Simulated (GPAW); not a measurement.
# BiTe (Fm-3m) in GPAW: further runs

One crystal, BiTe, is run at these levels: PBEsol, PBEsol+D3, PBEsol+D3(BJ); tasks: relaxation of cell and atoms.

Everything below comes from runs of GPAW 26.7.0. Logs are shortened: lines on timing, memory, paths and dates and some standing lists are left out, and cuts for length are marked. The log counts tension as positive stress, the text compression.

**1. The structure**

It takes space group Fm-3m (No. 225, cubic). The conventional cell has a = 6.470 Å, b = 6.470 Å, c = 6.470 Å, α = 90.00°, β = 90.00°, γ = 90.00°. Bi (site symmetry m-3m) has 6 Te at 3.23 Å as nearest neighbours. Te (site symmetry m-3m) has 6 Bi at 3.23 Å as nearest neighbours.

**2. Relaxation of cell and atoms, PBEsol**

run.py reads:

```python
from ase import Atoms
from ase.filters import FrechetCellFilter
from ase.io import write
from ase.optimize import BFGS
from gpaw import GPAW, PW, setup_paths

setup_paths.insert(0, '.')

atoms = Atoms(['Bi', 'Te'],
              cell=[[0.0, 3.235, 3.235],
                    [3.235, 0.0, 3.235],
                    [3.235, 3.235, 0.0]],
              scaled_positions=[[0.0, 0.0, 0.0],
                                [0.5, 0.5, 0.5]],
              pbc=True)

calc = GPAW(mode=PW(600),
            xc='PBEsol',
            kpts={'size': (7, 7, 7), 'gamma': True},
            occupations={'name': 'fermi-dirac', 'width': 0.05},
            nbands=20,
            convergence={'density': 1e-05, 'forces': 0.0001},
            maxiter=150,
            txt='gpaw.txt')
atoms.calc = calc
opt = BFGS(FrechetCellFilter(atoms), trajectory='relax.traj', logfile='-')
done = opt.run(fmax=0.02, steps=60)
calc.write('gs.gpw')
write('result.traj', atoms)
print('Converged:', done)
print('Cell:', atoms.cell.cellpar().round(4))
print('Volume:', round(atoms.get_volume(), 4))
print(atoms.get_scaled_positions().round(5))
```

Potentials or basis: PAW data sets generated in the run's folder for this functional, pw.

Launch:

```sh
$ gpaw-setup -f PBEsol Bi Te
$ OMP_NUM_THREADS=1 python run.py
```

gpaw.txt:

```text
__  _  _
 | _ |_)|_||  |
 |__||  | ||/\| - 26.7.0

Input parameters:
  mode=PW(ecut=600.0),
  convergence={'density': 1e-05, 'forces': 0.0001},
  kpts=MonkhorstPack(size=(7, 7, 7), gamma=True),
  maxiter=150,
  nbands=20,
  occupations=Occupations(name='fermi-dirac', width=0.05),
  xc=XC(name='PBEsol')

Diagonalizing LCAO Hamiltonian
Converting LCAO to pw mode

                 Te

       Bi

Atoms  # Å, Bohr magnetons
|   | symbol |        x |        y |        z |    initial magnetic moments |
|---|--------|----------|----------|----------|-----------------------------|
| 0 |     Bi | 0.000000 | 0.000000 | 0.000000 | ( 0.0000,  0.0000,  0.0000) |
| 1 |     Te | 3.235000 | 3.235000 | 3.235000 | ( 0.0000,  0.0000,  0.0000) |

Unit cell  # Å
| periodic |        x |        y |        z |  lengths |    angles |
|----------|----------|----------|----------|----------|-----------|
|      yes | 0.000000 | 3.235000 | 3.235000 | 4.574981 | 60.000000 |
|      yes | 3.235000 | 0.000000 | 3.235000 | 4.574981 | 60.000000 |
|      yes | 3.235000 | 3.235000 | 0.000000 | 4.574981 | 60.000000 |

Number of symmetries: 48
Symmetry operations  # r_c * U_cc + t_c -> r_c
|    | kind |            matrix            |
|----|------|------------------------------|
|  0 |  σ   |  1, 0, 0,  1, 0,-1,  1,-1, 0 |
|  1 |  C2  |  1, 0, 0,  1,-1, 0,  1, 0,-1 |
|  2 |  E   |  1, 0, 0,  0, 1, 0,  0, 0, 1 |
|  3 |  σ   |  1, 0, 0,  0, 0, 1,  0, 1, 0 |
|  4 |  C4  |  1, 0,-1,  1, 0, 0,  1,-1, 0 |
|  5 |  S6  |  1, 0,-1,  1,-1, 0,  1, 0, 0 |
|  6 |  σ   |  1, 0,-1,  0, 1,-1,  0, 0,-1 |
|  7 |  C3  |  1, 0,-1,  0, 0,-1,  0, 1,-1 |
|  8 |  S6  |  1,-1, 0,  1, 0, 0,  1, 0,-1 |
|  9 |  C4  |  1,-1, 0,  1, 0,-1,  1, 0, 0 |
| 10 |  C3  |  1,-1, 0,  0,-1, 1,  0,-1, 0 |
| 11 |  σ   |  1,-1, 0,  0,-1, 0,  0,-1, 1 |
| 12 |  σ   |  0, 1, 0,  1, 0, 0,  0, 0, 1 |
| 13 |  C4  |  0, 1, 0,  0, 1,-1, -1, 1, 0 |
| 14 |  C3  |  0, 1, 0,  0, 0, 1,  1, 0, 0 |
| 15 |  S6  |  0, 1, 0, -1, 1, 0,  0, 1,-1 |
| 16 |  C2  |  0, 1,-1,  1, 0,-1,  0, 0,-1 |
| 17 |  σ   |  0, 1,-1,  0, 1, 0, -1, 1, 0 |
| 18 |  S4  |  0, 1,-1,  0, 0,-1,  1, 0,-1 |
| 19 |  C4  |  0, 1,-1, -1, 1, 0,  0, 1, 0 |
| 20 |  C3  |  0, 0, 1,  1, 0, 0,  0, 1, 0 |
| 21 |  σ   |  0, 0, 1,  0, 1, 0,  1, 0, 0 |
[... 216 lines left out ...]
No gap
No difference between direct/indirect transitions

Stress tensor  # eV/Ang^3
|         x |         y |         z |
|-----------|-----------|-----------|
|  0.011007 | -0.000000 | -0.000000 |
| -0.000000 |  0.011007 |  0.000000 |
| -0.000000 |  0.000000 |  0.011007 |

Forces  # eV/Ang
|        x |        y |       z |
|----------|----------|---------|
|  0.00000 | -0.00000 | 0.00000 |  # Bi   0
| -0.00000 |  0.00000 | 0.00000 |  # Te   1

Interpolating wave functions to new cell

                 Te

       Bi

Atoms  # Å, Bohr magnetons
|   | symbol |         x |         y |        z |    initial magnetic moments |
|---|--------|-----------|-----------|----------|-----------------------------|
| 0 |     Bi | -0.000000 | -0.000000 | 0.000000 | ( 0.0000,  0.0000,  0.0000) |
| 1 |     Te |  3.226401 |  3.226401 | 3.226401 | ( 0.0000,  0.0000,  0.0000) |

Unit cell  # Å
| periodic |        x |         y |         z |  lengths |    angles |
|----------|----------|-----------|-----------|----------|-----------|
|      yes | 0.000000 |  3.226401 |  3.226401 | 4.562819 | 60.000000 |
|      yes | 3.226401 | -0.000000 |  3.226401 | 4.562819 | 60.000000 |
|      yes | 3.226401 |  3.226401 | -0.000000 | 4.562819 | 60.000000 |

Number of symmetries: 48
Symmetry operations  # r_c * U_cc + t_c -> r_c
|    | kind |            matrix            |
|----|------|------------------------------|
|  0 |  σ   |  1, 0, 0,  1, 0,-1,  1,-1, 0 |
|  1 |  C2  |  1, 0, 0,  1,-1, 0,  1, 0,-1 |
|  2 |  E   |  1, 0, 0,  0, 1, 0,  0, 0, 1 |
|  3 |  σ   |  1, 0, 0,  0, 0, 1,  0, 1, 0 |
|  4 |  C4  |  1, 0,-1,  1, 0, 0,  1,-1, 0 |
|  5 |  S6  |  1, 0,-1,  1,-1, 0,  1, 0, 0 |
|  6 |  σ   |  1, 0,-1,  0, 1,-1,  0, 0,-1 |
|  7 |  C3  |  1, 0,-1,  0, 0,-1,  0, 1,-1 |
|  8 |  S6  |  1,-1, 0,  1, 0, 0,  1, 0,-1 |
|  9 |  C4  |  1,-1, 0,  1, 0,-1,  1, 0, 0 |
| 10 |  C3  |  1,-1, 0,  0,-1, 1,  0,-1, 0 |
| 11 |  σ   |  1,-1, 0,  0,-1, 0,  0,-1, 1 |
| 12 |  σ   |  0, 1, 0,  1, 0, 0,  0, 0, 1 |
| 13 |  C4  |  0, 1, 0,  0, 1,-1, -1, 1, 0 |
| 14 |  C3  |  0, 1, 0,  0, 0, 1,  1, 0, 0 |
| 15 |  S6  |  0, 1, 0, -1, 1, 0,  0, 1,-1 |
| 16 |  C2  |  0, 1,-1,  1, 0,-1,  0, 0,-1 |
| 17 |  σ   |  0, 1,-1,  0, 1, 0, -1, 1, 0 |
| 18 |  S4  |  0, 1,-1,  0, 0,-1,  1, 0,-1 |
| 19 |  C4  |  0, 1,-1, -1, 1, 0,  0, 1, 0 |
| 20 |  C3  |  0, 0, 1,  1, 0, 0,  0, 1, 0 |
| 21 |  σ   |  0, 0, 1,  0, 1, 0,  1, 0, 0 |
[... 152 lines left out ...]
convergence criteria:
- Maximum integral of absolute [dens]ity change: 1e-05 electrons / valence electron
- Maximum change in the atomic [forces] across last 2 cycles: 0.0001 eV/Ang OR
Maximum error relative to the maximum force is below inf
- Maximum [total energy] change in last 3 cyles: 0.0005 eV / valence electron
- Maximum integral of absolute [eigenst]ate change: 4e-08 eV^2 / valence electron
maximum number of iterations: 150

SCF iterations
|iter     | |      energy | eigst |  dens |force |
|---------|-|-------------|-------|-------|------|
|iter:   1| |   -8.809702 | -2.58 |       |      |
|iter:   2| |   -8.809216 | -4.62 | -2.30 |      |
|iter:   3| |   -8.806226c| -4.28 | -2.34 |      |
|iter:   4| |   -8.806114c| -5.30 | -3.08 |      |
|iter:   5| |   -8.806117c| -5.92 | -3.52 |      |
|iter:   6| |   -8.806115c| -6.93 | -3.90 |      |
|iter:   7| |   -8.806116c| -7.92c| -4.59 |      |
|iter:   8| |   -8.806116c| -7.63c| -5.19c|      |
|iter:   9| |   -8.806116c| -8.41c| -5.80c|-22.63c|

Converged in 9 steps
Energy contributions relative to reference atoms: (reference = -769405.804806)

Energy contributions:
  Kinetic:          19.873367
  Coulomb:         -19.157912
  Zero:             -1.342197
  External:          0.000000
  Xc:               -8.168608
  Entropy:          -0.021528
  Spinorbit:         0.000000
  ----------------------------
  Free energy:      -8.816880
  Extrapolated:     -8.806116

dipole moment: (-25.169829, -25.169829, -25.169829)  # |e|*Ang
[... 26 lines left out ...]
No gap
No difference between direct/indirect transitions

Stress tensor  # eV/Ang^3
|         x |         y |         z |
|-----------|-----------|-----------|
|  0.008704 | -0.000000 | -0.000000 |
| -0.000000 |  0.008704 | -0.000000 |
| -0.000000 | -0.000000 |  0.008704 |

Forces  # eV/Ang
|       x |        y |        z |
|---------|----------|----------|
| 0.00000 |  0.00000 |  0.00000 |  # Bi   0
| 0.00000 | -0.00000 | -0.00000 |  # Te   1

Interpolating wave functions to new cell

                 Te

       Bi

Atoms  # Å, Bohr magnetons
|   | symbol |         x |         y |         z |    initial magnetic moments |
|---|--------|-----------|-----------|-----------|-----------------------------|
| 0 |     Bi | -0.000000 | -0.000000 | -0.000000 | ( 0.0000,  0.0000,  0.0000) |
| 1 |     Te |  3.195293 |  3.195293 |  3.195293 | ( 0.0000,  0.0000,  0.0000) |

Unit cell  # Å
| periodic |        x |        y |        z |  lengths |    angles |
|----------|----------|----------|----------|----------|-----------|
|      yes | 0.000000 | 3.195293 | 3.195293 | 4.518827 | 60.000000 |
|      yes | 3.195293 | 0.000000 | 3.195293 | 4.518827 | 60.000000 |
|      yes | 3.195293 | 3.195293 | 0.000000 | 4.518827 | 60.000000 |

Number of symmetries: 48
Symmetry operations  # r_c * U_cc + t_c -> r_c
|    | kind |            matrix            |
|----|------|------------------------------|
|  0 |  σ   |  1, 0, 0,  1, 0,-1,  1,-1, 0 |
|  1 |  C2  |  1, 0, 0,  1,-1, 0,  1, 0,-1 |
|  2 |  E   |  1, 0, 0,  0, 1, 0,  0, 0, 1 |
|  3 |  σ   |  1, 0, 0,  0, 0, 1,  0, 1, 0 |
|  4 |  C4  |  1, 0,-1,  1, 0, 0,  1,-1, 0 |
|  5 |  S6  |  1, 0,-1,  1,-1, 0,  1, 0, 0 |
|  6 |  σ   |  1, 0,-1,  0, 1,-1,  0, 0,-1 |
|  7 |  C3  |  1, 0,-1,  0, 0,-1,  0, 1,-1 |
|  8 |  S6  |  1,-1, 0,  1, 0, 0,  1, 0,-1 |
|  9 |  C4  |  1,-1, 0,  1, 0,-1,  1, 0, 0 |
| 10 |  C3  |  1,-1, 0,  0,-1, 1,  0,-1, 0 |
| 11 |  σ   |  1,-1, 0,  0,-1, 0,  0,-1, 1 |
| 12 |  σ   |  0, 1, 0,  1, 0, 0,  0, 0, 1 |
| 13 |  C4  |  0, 1, 0,  0, 1,-1, -1, 1, 0 |
| 14 |  C3  |  0, 1, 0,  0, 0, 1,  1, 0, 0 |
| 15 |  S6  |  0, 1, 0, -1, 1, 0,  0, 1,-1 |
| 16 |  C2  |  0, 1,-1,  1, 0,-1,  0, 0,-1 |
| 17 |  σ   |  0, 1,-1,  0, 1, 0, -1, 1, 0 |
| 18 |  S4  |  0, 1,-1,  0, 0,-1,  1, 0,-1 |
| 19 |  C4  |  0, 1,-1, -1, 1, 0,  0, 1, 0 |
| 20 |  C3  |  0, 0, 1,  1, 0, 0,  0, 1, 0 |
| 21 |  σ   |  0, 0, 1,  0, 1, 0,  1, 0, 0 |
[... 152 lines left out ...]
convergence criteria:
- Maximum integral of absolute [dens]ity change: 1e-05 electrons / valence electron
- Maximum change in the atomic [forces] across last 2 cycles: 0.0001 eV/Ang OR
Maximum error relative to the maximum force is below inf
- Maximum [total energy] change in last 3 cyles: 0.0005 eV / valence electron
- Maximum integral of absolute [eigenst]ate change: 4e-08 eV^2 / valence electron
maximum number of iterations: 150

SCF iterations
|iter     | |      energy | eigst |  dens |force |
|---------|-|-------------|-------|-------|------|
|iter:   1| |   -8.862277 | -1.47 |       |      |
|iter:   2| |   -8.855772 | -3.51 | -1.74 |      |
|iter:   3| |   -8.815492 | -3.19 | -1.78 |      |
|iter:   4| |   -8.813971 | -4.19 | -2.51 |      |
|iter:   5| |   -8.813968c| -4.79 | -2.95 |      |
|iter:   6| |   -8.813976c| -5.83 | -3.37 |      |
|iter:   7| |   -8.813977c| -6.81 | -4.04 |      |
|iter:   8| |   -8.813977c| -7.46c| -4.66 |      |
|iter:   9| |   -8.813977c| -8.06c| -5.24c|      |
|iter:  10| |   -8.813977c| -8.55c| -6.01c|-23.86c|

Converged in 10 steps
Energy contributions relative to reference atoms: (reference = -769405.804806)

Energy contributions:
  Kinetic:          22.771371
  Coulomb:         -21.512455
  Zero:             -1.347510
  External:          0.000000
  Xc:               -8.714485
  Entropy:          -0.021795
  Spinorbit:         0.000000
  ----------------------------
  Free energy:      -8.824875
  Extrapolated:     -8.813977

dipole moment: (-24.932001, -24.932001, -24.932001)  # |e|*Ang
[... 26 lines left out ...]
No gap
No difference between direct/indirect transitions

Stress tensor  # eV/Ang^3
|         x |         y |         z |
|-----------|-----------|-----------|
| -0.000416 |  0.000000 |  0.000000 |
|  0.000000 | -0.000416 |  0.000000 |
|  0.000000 |  0.000000 | -0.000416 |

Forces  # eV/Ang
|       x |        y |        z |
|---------|----------|----------|
| 0.00000 | -0.00000 |  0.00000 |  # Bi   0
| 0.00000 | -0.00000 | -0.00000 |  # Te   1

# Writing to gs.gpw (mode='')
```

Wall time 73 s (1 thread of Intel Xeon Platinum 8259CL at 2.50GHz (Skylake/Cascade Lake), shared host); peak memory 0.21 GiB.

What came out:

```yaml
Free_energy: -8.8249 eV
Relaxed_volume: 32.62 Å³/atom
Relaxed_cell: a = 4.519 Å, b = 4.519 Å, c = 4.519 Å, α = 60.00°, β = 60.00°, γ = 60.00°
Space_group_after_relaxing_to_0.05_Å: Fm-3m (No. 225)
Energy_gained_by_relaxing: 6.5 meV/atom
Ionic_steps: 3
Pressure_after_relaxing: 0.1 GPa
Band_gap_on_the_k_mesh: none (metal or under the smearing width)
```

The path:
```
step  energy change (eV)  largest force (eV/Å)  pressure (GPa)  volume (Å³)
   1              0.0000                0.0000           -1.76        67.71
   2             -0.0052                0.0000           -1.39        67.17
   3             -0.0130                0.0000            0.07        65.25
```

Final structure:
```yaml
crystal:
  lattice:
    - [0.00000, 3.19529, 3.19529]
    - [3.19529, 0.00000, 3.19529]
    - [3.19529, 3.19529, 0.00000]
  atoms:
    - { symbol: Bi, position: [0.00000, 0.00000, 0.00000] }
    - { symbol: Te, position: [0.50000, 0.50000, 0.50000] }
```

Caveat: the real-space grid changes only in steps as the cell moves; spin-orbit coupling is left out, which moves the levels of the heavy elements.

[end of part 1 of 2]
